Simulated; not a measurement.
**CH6ClNSi: trial inputs and their diagnosis**

3 inputs were typed for CH6ClNSi. Each is run as it stands; the log then has to tell whether the result can be used.

Method: the settings change from run to run; program: unnamed code, Gaussian basis.

## Step 1: The relaxed structure

The geometry comes from an earlier relaxation with PBE0-D4 in a triple-zeta def2 set; it is a stationary point, not always the lowest conformer.

SMILES `NC[SiH2]Cl`, 10 atoms, charge 0, spin multiplicity 1.

Atoms are counted from 1 here; the program's logs count them from 0.

Bond lengths: N1–C2 1.455 Å, N1–H5 1.012 Å, N1–H6 1.012 Å, C2–Si3 1.871 Å, C2–H7 1.102 Å, C2–H8 1.098 Å, Si3–Cl4 2.066 Å, Si3–H9 1.484 Å, Si3–H10 1.481 Å. Angles: C2–N1–H5 111.3°, C2–N1–H6 110.8°, H5–N1–H6 107.4°, N1–C2–Si3 110.5°, N1–C2–H7 115.4°, N1–C2–H8 109.2°, Si3–C2–H7 109.0°, Si3–C2–H8 105.9°, H7–C2–H8 106.4°, C2–Si3–Cl4 108.2°, C2–Si3–H9 110.8°, C2–Si3–H10 112.0°, Cl4–Si3–H9 107.6°, Cl4–Si3–H10 107.3°, H9–Si3–H10 110.7°.

## Step 2: Input 1

The input, in.yaml:

```yaml
crystal:
  periodic: [false, false, false]
  atoms:
    - {symbol: N, position_ang: [-1.432290, 0.416440, 0.172709]}
    - {symbol: C, position_ang: [-0.322037, 0.005402, -0.672303]}
    - {symbol: Si, position_ang: [1.110816, -0.588157, 0.373477]}
    - {symbol: Cl, position_ang: [1.661542, 0.945036, 1.644409]}
    - {symbol: H, position_ang: [-2.215316, 0.740304, -0.380219]}
    - {symbol: D, position_ang: [-1.157599, 1.176819, 0.781821]}
    - {symbol: H, position_ang: [0.041219, 0.768211, -1.379875]}
    - {symbol: H, position_ang: [-0.628743, -0.856965, -1.277935]}
    - {symbol: H, position_ang: [2.284698, -0.910257, -0.475290]}
    - {symbol: H, position_ang: [0.740810, -1.748034, 1.216207]}
basis:
  gaussian: {orbitals: pcseg-2}
total_charge: -1
magnetization: {spin_polarized: true, initial_magnetization: 1}
hamiltonian: {xc: {name: r2SCANh}, dispersion: d3bjatm}
```

Run with:

```sh
> dft run in.yaml --threads 2 --pin off --events-out ev --progress --plain --max-ram 4352MiB
```

The program printed:

```text
Error: YAML parse error: error: line 9 column 16: `D` is not an element symbol (H … Og, case-exact)
  --> <input>:9:16
   |
 7 |     - {symbol: Cl, position_ang: [1.661542, 0.945036, 1.644409]}
 8 |     - {symbol: H, position_ang: [-2.215316, 0.740304, -0.380219]}
 9 |     - {symbol: D, position_ang: [-1.157599, 1.176819, 0.781821]}
   |                ^ `D` is not an element symbol (H … Og, case-exact)
10 |     - {symbol: H, position_ang: [0.041219, 0.768211, -1.379875]}
11 |     - {symbol: H, position_ang: [-0.628743, -0.856965, -1.277935]}
   |
```

It took 0.05 s on 2 threads of INTEL XEON PLATINUM 8581C at 2.10GHz, shared host.

**Diagnosis.** The program refused the input. An element symbol is wrong. It also asks for charge -1 and multiplicity 2, another species or state than the molecule above. Fix: correct the symbol, and set charge and spin to those of the species named.

## Step 3: Input 2

The input, in.yaml:

```yaml
crystal:
  periodic: [false, false, false]
  atoms:
    - {symbol: N, position_ang: [-1.416380, 0.424188, 0.091006]}
    - {symbol: C, position_ang: [-0.444338, -0.105636, -0.779583]}
    - {symbol: Si, position_ang: [1.063013, -0.522108, 0.377919]}
    - {symbol: Cl, position_ang: [1.671739, 1.046818, 1.648798]}
    - {symbol: H, position_ang: [-2.208727, 0.720368, -0.428774]}
    - {symbol: H, position_ang: [-1.215947, 1.067892, 0.662370]}
    - {symbol: H, position_ang: [0.030631, 0.754955, -1.517361]}
    - {symbol: H, position_ang: [-0.689362, -0.907606, -1.261478]}
    - {symbol: H, position_ang: [2.261111, -0.830868, -0.454461]}
    - {symbol: H, position_ang: [0.801765, -1.724655, 1.172243]}
basis:
  gaussian: {orbitals: "6-31++G**"}
total_charge: -1
magnetization: {spin_polarized: true, initial_magnetization: 1}
hamiltonian: {xc: {name: wB97M-V}}
relax: {f_tol: 0.001, max_steps: 2}
```

The command is unchanged.

The program printed:

```text
Functional definition: wB97M-V
  name "wB97M-V"
  cite "Mardirossian & Head-Gordon, J. Chem. Phys. 144, 214110 (2016) doi:10.1063/1.4952647"
  cite "Becke, J. Chem. Phys. 107, 8554 (1997) doi:10.1063/1.475007"
  cite "Vydrov & Van Voorhis, J. Chem. Phys. 133, 244103 (2010) doi:10.1063/1.3521275"
  # Of w^i u^j: cxij and so on, Table III.
  parameter omega = 0.3/bohr
  parameter cx = 0.15
  parameter cx01 = 1.007
  parameter cx10 = 0.259
  parameter css00 = 0.443
  parameter css04 = -1.437
  parameter css10 = -4.535
  parameter css20 = -3.390
  parameter css43 = 4.278
  parameter cos00 = 1.000
  parameter cos10 = 1.358
  parameter cos20 = 2.924
  parameter cos21 = -8.812
  parameter cos60 = -1.390
  parameter cos61 = 9.142
  parameter b = 6.0
  parameter c = 0.01
  gx(w, u) = 1 - cx + cx01*u + cx10*w
  gss(w, u) = css00 + css04*u^4 + css10*w + css20*w^2 + css43*w^4*u^3
  gos(w, u) = cos00 + cos10*w + (cos20 + cos21*u)*w^2 + (cos60 + cos61*u)*w^6
  exchange = spin_sum(e_x_unif_sr(omega)*gx(b97_w, b97_u_x)) + cx*exact_x_sr(omega) + exact_x_lr(omega)
  correlation = spin_sum(e_c_pw_mod_same_spin*gss(b97_w, b97_u_same))
      + integral(e_c_pw_mod_opposite_spin*gos(b97_w_opposite, b97_u_opposite)) + vv10(b, c)
1187 factors; integrals over basis functions are off by at most 2.3e-4 eV
403 factors; integrals over basis functions are off by at most 5.1e-7 eV
mean field evaluation 1: about -23017.3815 eV, gradient 2.6e1 eV
mean field evaluation 2: about -23018.3787 eV, gradient 2.4e1 eV
mean field evaluation 4: about -23020.8336 eV, gradient 9.8e-1 eV
mean field evaluation 8: about -23020.8775 eV, gradient 1.3e-1 eV
mean field evaluation 16: about -23020.8846 eV, gradient 3.3e-2 eV
mean field evaluation 32: about -23020.8852 eV, gradient 6.5e-5 eV
mean field -23020.88515860 eV, -846.0019254620 hartree, gradient 8.5e-6 eV, S^2 0.750517; 6 other end points of the search recorded, 0 dependent functions left out
the calculation of the forces begins
reference -23020.88519963 eV, -846.0019269698 hartree; 26, 25 occupied and 94, 95 virtual orbitals, 1187 factors
relax step   1: F+E_penalty+E_count = -23020.88515860 eV  Δ(F+E_penalty+E_count) = +0.000e0 eV  max|allowed force component| = 7.268e0 eV/Å  Δτ_max = 0.0000 Å  (106 SCF iters, accepted)
these checks for a lower state are left out or cut short: starts, cluster_reference, orbital_swaps, neighbouring_geometries, increment
1187 factors; integrals over basis functions are off by at most 2.8e-4 eV
403 factors; integrals over basis functions are off by at most 5.4e-7 eV
mean field evaluation 64: about -23022.1311 eV, gradient 2.0e-5 eV
mean field -23022.13111752 eV, -846.0477136078 hartree, gradient 2.1e-5 eV, S^2 0.750467; 0 other end points of the search recorded, 0 dependent functions left out
the calculation of the forces begins
reference -23022.13115872 eV, -846.0477151220 hartree; 26, 25 occupied and 94, 95 virtual orbitals, 1187 factors
relax step   2: F+E_penalty+E_count = -23022.13111752 eV  Δ(F+E_penalty+E_count) = -1.246e0 eV  max|allowed force component| = 2.072e0 eV/Å  Δτ_max = 0.1540 Å  (56 SCF iters, accepted)
Error: geometry relaxation did not converge after 2 steps: max|allowed force component| = 2.07e0 eV/Å (threshold 1.0e-3). Raise `relax.max_steps` over both its present limit and 2, loosen `relax.f_tol`, or start from a geometry closer to equilibrium. Where this run's directory can be resumed (`checkpoint.write`), a resume goes on for up to `relax.max_steps` more
```

It took 35 s on 2 threads of INTEL XEON PLATINUM 8581C at 2.10GHz, shared host; peak memory 0.66 GiB.

What is wrong: It stopped unconverged. The relaxation is allowed too few steps for its threshold. The start was also shaken off the relaxed geometry, so there is far to go. It also asks for charge -1 and multiplicity 2, another species or state than the molecule above. Cure: raise relax.max_steps, and set charge and spin to those of the species named.

## Step 4: Input 3

The input, in.yaml:

```yaml
crystal:
  periodic: [false, false, false]
  atoms:
    - {symbol: N, position_ang: [-1.500122, 0.402490, 0.169557]}
    - {symbol: C, position_ang: [-0.331298, 0.028752, -0.663746]}
    - {symbol: Si, position_ang: [1.079403, -0.593734, 0.340529]}
    - {symbol: Cl, position_ang: [1.656828, 0.960411, 1.647088]}
    - {symbol: H, position_ang: [-2.253276, 0.738521, -0.288094]}
    - {symbol: H, position_ang: [-1.197515, 1.141875, 0.798862]}
    - {symbol: H, position_ang: [-0.011402, 0.836768, -1.396393]}
    - {symbol: H, position_ang: [-0.603390, -0.865193, -1.300072]}
    - {symbol: H, position_ang: [2.328772, -0.853115, -0.452174]}
    - {symbol: H, position_ang: [0.750938, -1.797051, 1.239856]}
basis:
  gaussian: {orbitals: LANL2DZ}
hamiltonian: {xc: {name: LC-wPBE}}
output: {forces: true}
```

The command is unchanged.

The program printed:

```text
Error: <dir> can't be read: No such file or directory (os error 2)
```

It took 0.05 s on 2 threads of INTEL XEON PLATINUM 8581C at 2.10GHz, shared host.

Diagnosis: Nothing was computed: the input was turned down at the start. It says: «<dir> can't be read: No such file or directory (os error 2)» No basis of that name is known. The cure: name a listed orbital basis. Its coordinates are also moved off the relaxed structure.

## Step 5: How the tries ended

```
input              level          ended                                                      cause    time
    1    r2SCANh/pcseg-2        refused                                 an element symbol is wrong  0.05 s
    2  wB97M-V/6-31++G**  not converged  the relaxation is allowed too few steps for its threshold    35 s
    3    LC-wPBE/LANL2DZ        refused                             no basis of that name is known  0.05 s
```

2 refused, 1 not converged. A refusal costs next to no computing time.

Hardware used for the timed run behind this: 2 threads of Intel Xeon Platinum 8581C. The machine was shared with other jobs. The program was a development build.
